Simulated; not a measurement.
# CH6HfO3Se: one molecule under many settings, part 2 of 2

Gaussian basis; the settings change from run to run. Earlier steps stand in the parts before.

## (6) MP2/def2-TZVP

Set apart from the defaults: charge +1, multiplicity 2, correlated electrons set to outside_noble_gas.

in.yaml reads:

```yaml
crystal:
  periodic: [false, false, false]
  atoms:
    - {symbol: C, position_ang: [0.309637, -2.321337, -0.087089]}
    - {symbol: Se, position_ang: [1.603909, -0.991223, 0.576244]}
    - {symbol: Hf, position_ang: [0.065547, 1.058099, 0.146091]}
    - {symbol: O, position_ang: [-0.302260, 1.144435, -1.742895]}
    - {symbol: O, position_ang: [-1.589519, 0.771400, 1.082607]}
    - {symbol: O, position_ang: [1.048122, 2.581311, 0.771470]}
    - {symbol: H, position_ang: [0.026631, -2.101904, -1.115156]}
    - {symbol: H, position_ang: [0.807438, -3.288740, -0.052091]}
    - {symbol: H, position_ang: [-0.570599, -2.344792, 0.552444]}
    - {symbol: H, position_ang: [-0.135738, 1.434553, -2.634113]}
    - {symbol: H, position_ang: [-2.526760, 0.698135, 1.228075]}
    - {symbol: H, position_ang: [1.263592, 3.360072, 1.274423]}
basis:
  gaussian: {orbitals: def2-TZVP}
total_charge: 1
magnetization: {spin_polarized: true, initial_magnetization: 1}
hamiltonian: {xc: {name: HF}}
correlation: {method: mp2, electrons: outside_noble_gas}
output: {forces: true}
```

On the command line:

```sh
dft run in.yaml --threads 2 --pin off --events-out ev --progress --plain --max-ram 32768MiB --backend cpu
```

Standard output, shortened:

```text
Functional definition: HF
  name "HF"
  cite "Fock, Z. Phys. 61, 126 (1930) doi:10.1007/BF01340294"
  parent pbe
[...]
1790 factors; integrals over basis functions are off by at most 1.4e-3 eV
[...]
mean field -73834.95356500 eV, -2713.3844963846 hartree, gradient 5.1e-6 eV, S^2 0.762576; 4 other end points of the search recorded, 0 dependent functions left out
22 core orbitals not correlated: weight in the atoms' cores, before any rotation towards them, 0.953 or more for the frozen orbitals, at most 0.040 for the correlated occupied ones
reference -73834.95356500 eV, -2713.3844963846 hartree; 19, 18 occupied and 207, 208 virtual orbitals, 1790 factors
second order -30.48822635 eV of doubles, -0.00000000 eV of singles
[...]
Total energy: -73865.44179135 eV, -2714.5049180373 hartree
Atom 0 at     0.309637    -2.321337    -0.087089 Å, force     0.377838    -0.336873     0.027007 eV/Å
[...]
Atom 2 at     0.065547     1.058099     0.146091 Å, force    -1.967070     2.599593    -0.521572 eV/Å
Atom 3 at    -0.302260     1.144435    -1.742895 Å, force     0.377194    -0.484478     0.633190 eV/Å
Atom 4 at    -1.589519     0.771400     1.082607 Å, force     0.834042    -0.241432    -0.124352 eV/Å
Atom 5 at     1.048122     2.581311     0.771470 Å, force    -0.091241    -0.741617    -0.176226 eV/Å
Atom 6 at     0.026631    -2.101904    -1.115156 Å, force     0.010117     0.240108    -0.032790 eV/Å
Atom 7 at     0.807438    -3.288740    -0.052091 Å, force     0.030480     0.052688     0.037393 eV/Å
Atom 8 at    -0.570599    -2.344792     0.552444 Å, force    -0.028586     0.220546     0.121264 eV/Å
Atom 9 at    -0.135738     1.434553    -2.634113 Å, force    -0.055064     0.230382    -0.508941 eV/Å
Atom 10 at    -2.526760     0.698135     1.228075 Å, force    -0.520971     0.020905     0.144728 eV/Å
Atom 11 at     1.263592     3.360072     1.274423 Å, force     0.146571     0.466265     0.211853 eV/Å
Dipole moment:     0.049500    -0.597470    -0.062463 e Å
```

It took 57 s on 2 threads of AMD EPYC 7R13, shared host; peak memory 1.2 GiB.

Largest force 3.301 eV/Å, ⟨S²⟩ 0.763.

## (7) PBE-QIDH/def2-SVPD

This run has multiplicity 3.

Changes to in.yaml since step 6:

```diff
@@ -16,7 +16,4 @@
 basis:
-  gaussian: {orbitals: def2-TZVP}
-total_charge: 1
-magnetization: {spin_polarized: true, initial_magnetization: 1}
-hamiltonian: {xc: {name: HF}}
-correlation: {method: mp2, electrons: outside_noble_gas}
-output: {forces: true}
+  gaussian: {orbitals: def2-SVPD}
+magnetization: {spin_polarized: true, initial_magnetization: 2}
+hamiltonian: {xc: {name: PBE-QIDH}}
```

Launched as before.

Standard output, shortened:

```text
Functional definition: PBE-QIDH
  name "PBE-QIDH"
  cite "Brémond, Sancho-García, Pérez-Jiménez & Adamo, J. Chem. Phys. 141, 031101 (2014) doi:10.1063/1.4890314"
  cite "Perdew, Burke & Ernzerhof, Phys. Rev. Lett. 77, 3865 (1996) doi:10.1103/PhysRevLett.77.3865"
[...]
2050 factors; integrals over basis functions are off by at most 1.2e-3 eV
[...]
mean field -73878.77194446 eV, -2714.9947921288 hartree, gradient 8.4e-6 eV, S^2 2.012950; 6 other end points of the search recorded, 0 dependent functions left out
13 core orbitals not correlated: weight in the atoms' cores, before any rotation towards them, 1.000 or more for the frozen orbitals, at most 0.000 for the correlated occupied ones
reference -73878.77197071 eV, -2714.9947930935 hartree; 29, 27 occupied and 171, 173 virtual orbitals, 2050 factors
second order -38.04466124 eV of doubles, -0.00000000 eV of singles
Total energy: -73891.45352446 eV, -2715.4608315979 hartree
```

Wall time 50 s (2 threads of AMD EPYC 7R13, shared host); peak memory 1.1 GiB.

⟨S²⟩ 2.013.

## (8) r2SCANh/def2-TZVP

Set apart from the defaults: unrestricted orbitals, the search for lower states set to full.

Changes to in.yaml since step 7:

```diff
@@ -16,4 +16,6 @@
 basis:
-  gaussian: {orbitals: def2-SVPD}
-magnetization: {spin_polarized: true, initial_magnetization: 2}
-hamiltonian: {xc: {name: PBE-QIDH}}
+  gaussian: {orbitals: def2-TZVP}
+magnetization: {spin_polarized: true, initial_magnetization: 0}
+hamiltonian: {xc: {name: r2SCANh}}
+scf: {lower_state_search: full}
+output: {forces: true}
```

Launched as before.

Standard output, shortened:

```text
Functional definition: r2SCANh
  name "r2SCANh"
  cite "Bursch, Neugebauer, Ehlert & Grimme, J. Chem. Phys. 156, 134105 (2022) doi:10.1063/5.0086040"
  cite "Furness, Kaplan, Ning, Perdew & Sun, J. Phys. Chem. Lett. 11, 8208 (2020) doi:10.1021/acs.jpclett.0c02405"
  cite "Furness, Kaplan, Ning, Perdew & Sun, J. Phys. Chem. Lett. 11, 9248 (2020) doi:10.1021/acs.jpclett.0c03077"
  parent r2scan
[...]
1632 factors; their error is unknown
[...]
mean field -73938.11959920 eV, -2717.1757782132 hartree, gradient 1.8e-5 eV, S^2 0.000000; 5 other end points of the search recorded, 0 dependent functions left out
[...]
reference -73938.11961478 eV, -2717.1757787856 hartree; 41, 41 occupied and 207, 207 virtual orbitals, 1632 factors
Total energy: -73938.11961478 eV, -2717.1757787856 hartree
Atom 0 at     0.309637    -2.321337    -0.087089 Å, force    -0.092948    -0.105771    -0.048328 eV/Å
[...]
Atom 2 at     0.065547     1.058099     0.146091 Å, force     0.060618    -0.076246     0.018148 eV/Å
Atom 3 at    -0.302260     1.144435    -1.742895 Å, force    -0.012034     0.019038    -0.090100 eV/Å
Atom 4 at    -1.589519     0.771400     1.082607 Å, force    -0.091414    -0.009742     0.030729 eV/Å
Atom 5 at     1.048122     2.581311     0.771470 Å, force     0.035742     0.081518     0.038179 eV/Å
Atom 6 at     0.026631    -2.101904    -1.115156 Å, force     0.016170    -0.011772     0.056326 eV/Å
Atom 7 at     0.807438    -3.288740    -0.052091 Å, force    -0.031088     0.063248    -0.002372 eV/Å
Atom 8 at    -0.570599    -2.344792     0.552444 Å, force     0.052646     0.002835    -0.034133 eV/Å
Atom 9 at    -0.135738     1.434553    -2.634113 Å, force    -0.008031    -0.006462    -0.000590 eV/Å
Atom 10 at    -2.526760     0.698135     1.228075 Å, force     0.003106    -0.000324     0.007567 eV/Å
Atom 11 at     1.263592     3.360072     1.274423 Å, force     0.005167    -0.002548    -0.007218 eV/Å
Dipole moment:    -0.514607     0.414223    -0.193440 e Å
```

It took 76 s on 2 threads of AMD EPYC 7R13, shared host; peak memory 1.5 GiB.

Largest force 0.149 eV/Å, dipole 3.31 D, ⟨S²⟩ 0.000.

## (9) wB97X/def2-SVP

This run has coordinates scaled by 1.25.

in.yaml reads:

```yaml
crystal:
  periodic: [false, false, false]
  atoms:
    - {symbol: C, position_ang: [0.387046, -2.901672, -0.108861]}
    - {symbol: Se, position_ang: [2.004886, -1.239029, 0.720305]}
    - {symbol: Hf, position_ang: [0.081934, 1.322624, 0.182613]}
    - {symbol: O, position_ang: [-0.377825, 1.430544, -2.178619]}
    - {symbol: O, position_ang: [-1.986898, 0.964250, 1.353258]}
    - {symbol: O, position_ang: [1.310153, 3.226639, 0.964337]}
    - {symbol: H, position_ang: [0.033289, -2.627380, -1.393945]}
    - {symbol: H, position_ang: [1.009297, -4.110925, -0.065114]}
    - {symbol: H, position_ang: [-0.713249, -2.930991, 0.690555]}
    - {symbol: H, position_ang: [-0.169673, 1.793191, -3.292641]}
    - {symbol: H, position_ang: [-3.158451, 0.872669, 1.535094]}
    - {symbol: H, position_ang: [1.579491, 4.200091, 1.593029]}
basis:
  gaussian: {orbitals: def2-SVP}
hamiltonian: {xc: {name: wB97X}}
```

The command is unchanged.

Standard output, shortened:

```text
Functional definition: wB97X
  name "wB97X"
  cite "Chai & Head-Gordon, J. Chem. Phys. 128, 084106 (2008) doi:10.1063/1.2834918"
  cite "Becke, J. Chem. Phys. 107, 8554 (1997) doi:10.1063/1.475007"
[...]
  # The coefficients of nought are those of the uniform gas.
[...]
      + exact_x_lr(omega)
[...]
      + integral(e_c_pw_opposite_spin*poly(b97_u_opposite, 1, cos1, cos2, cos3, cos4))
1483 factors; integrals over basis functions are off by at most 8.5e-4 eV
352 factors; integrals over basis functions are off by at most 1.3e-5 eV
[...]
mean field -73911.26772820 eV, -2716.1889901549 hartree, gradient 7.8e-5 eV, S^2 0.000000; 0 other end points of the search recorded, 0 dependent functions left out
reference -73911.26766310 eV, -2716.1889877624 hartree; 41, 41 occupied and 109, 109 virtual orbitals, 1483 factors
Total energy: -73911.26766310 eV, -2716.1889877624 hartree
```

It took 10 s on 2 threads of AMD EPYC 7R13, shared host; peak memory 0.61 GiB.

## (10) revPBE0/def2-TZVPP

This run has multiplicity 3, D4 dispersion, relativity set to none.

in.yaml reads:

```yaml
crystal:
  periodic: [false, false, false]
  atoms:
    - {symbol: C, position_ang: [0.309637, -2.321337, -0.087089]}
    - {symbol: Se, position_ang: [1.603909, -0.991223, 0.576244]}
    - {symbol: Hf, position_ang: [0.065547, 1.058099, 0.146091]}
    - {symbol: O, position_ang: [-0.302260, 1.144435, -1.742895]}
    - {symbol: O, position_ang: [-1.589519, 0.771400, 1.082607]}
    - {symbol: O, position_ang: [1.048122, 2.581311, 0.771470]}
    - {symbol: H, position_ang: [0.026631, -2.101904, -1.115156]}
    - {symbol: H, position_ang: [0.807438, -3.288740, -0.052091]}
    - {symbol: H, position_ang: [-0.570599, -2.344792, 0.552444]}
    - {symbol: H, position_ang: [-0.135738, 1.434553, -2.634113]}
    - {symbol: H, position_ang: [-2.526760, 0.698135, 1.228075]}
    - {symbol: H, position_ang: [1.263592, 3.360072, 1.274423]}
basis:
  gaussian: {orbitals: def2-TZVPP}
magnetization: {spin_polarized: true, initial_magnetization: 2}
hamiltonian: {xc: {name: revPBE0}, dispersion: d4, pseudopotentials: {relativity: none}}
output: {forces: true}
```

On the command line:

```sh
dft run in.yaml --threads 2 --pin off --events-out ev --progress --plain --max-ram 32768MiB --backend cuda --devices 0, --max-vram 18GiB
```

Standard output, shortened:

```text
Functional definition: revPBE0
  name "revPBE0"
  cite "Zhang & Yang, Phys. Rev. Lett. 80, 890 (1998) doi:10.1103/PhysRevLett.80.890"
  cite "Adamo & Barone, J. Chem. Phys. 110, 6158 (1999) doi:10.1063/1.478522"
  cite "Perdew, Burke & Ernzerhof, Phys. Rev. Lett. 77, 3865 (1996) doi:10.1103/PhysRevLett.77.3865"
[...]
1803 factors; their error is unknown
[...]
mean field -73930.60912629 eV, -2716.8997734246 hartree, gradient 1.4e-5 eV, S^2 2.006220; 6 other end points of the search recorded, 0 dependent functions left out
[...]
reference -73930.60917764 eV, -2716.8997753114 hartree; 42, 40 occupied and 270, 272 virtual orbitals, 1803 factors
Total energy: -73931.19836701 eV, -2716.9214276217 hartree
Atom 0 at     0.309637    -2.321337    -0.087089 Å, force    -0.516833    -2.193226    -0.546612 eV/Å
Atom 1 at     1.603909    -0.991223     0.576244 Å, force     0.885796     1.099319     0.519163 eV/Å
Atom 2 at     0.065547     1.058099     0.146091 Å, force    -0.322677    -0.023234    -0.255625 eV/Å
Atom 3 at    -0.302260     1.144435    -1.742895 Å, force     0.147315     0.016607    -0.394588 eV/Å
Atom 4 at    -1.589519     0.771400     1.082607 Å, force    -0.273395    -0.040383     0.375287 eV/Å
Atom 5 at     1.048122     2.581311     0.771470 Å, force     0.335641     1.176742     0.393849 eV/Å
Atom 6 at     0.026631    -2.101904    -1.115156 Å, force    -0.077223     0.263583    -0.093680 eV/Å
Atom 7 at     0.807438    -3.288740    -0.052091 Å, force    -0.118415    -0.392282    -0.071948 eV/Å
Atom 8 at    -0.570599    -2.344792     0.552444 Å, force    -0.141455     0.215525     0.108285 eV/Å
Atom 9 at    -0.135738     1.434553    -2.634113 Å, force    -0.008989     0.016628     0.090666 eV/Å
Atom 10 at    -2.526760     0.698135     1.228075 Å, force     0.111641     0.021958    -0.019073 eV/Å
Atom 11 at     1.263592     3.360072     1.274423 Å, force    -0.021407    -0.161237    -0.105722 eV/Å
Dipole moment:    -0.225726     0.126978    -0.106443 e Å
```

Run time: 13 s. Hardware: 1 × H100 (card shared with other runs) with 2 threads of AMD EPYC 7R13, shared host; peak host memory 1 GiB.

Largest force 2.319 eV/Å, dipole 1.34 D, ⟨S²⟩ 2.006.

## (11) The runs in one table

```tsv
level	charge	multiplicity	geometry	functions	energy (eV)	time
wB97X-V/ANO-RCC-VTZP	-1	2	shaken	351	-483746.838	26 s
BHLYP/def2-SVPD	-1	2	shaken	213	-73908.149	62 s
PBE0-DH/def2-SVPD	0	1	shaken	213	-74506.305	11 s
B3LYP/def2-SVPD	1	2	relaxed	213	-73919.828	24 s
MP2/def2-TZVP	1	2	relaxed	248	-73865.442	57 s
PBE-QIDH/def2-SVPD	0	3	relaxed	213	-73891.454	50 s
r2SCANh/def2-TZVP	0	1	relaxed	248	-73938.120	76 s
wB97X/def2-SVP	0	1	scaled	150	-73911.268	10 s
revPBE0/def2-TZVPP	0	3	relaxed	312	-73931.198	13 s
```

## (12) Summary of results

This closing draws on all 2 parts.

| quantity | value |
| --- | --- |
| runs | 9 |
| quickest | wB97X/def2-SVP, 10 s |
| slowest | r2SCANh/def2-TZVP, 76 s |

What this shows: The runs differ in state or geometry as well as level, so their energies can't be set against each other. r2SCANh/def2-TZVP took 8 times as long as wB97X/def2-SVP. The jobs differ in tasks and options as well as level. At the PBE0-D4/def2-TZVP geometry and in the same state, runs without warnings or point charges leave forces up to 0.15 eV/Å (r2SCANh/def2-TZVP).
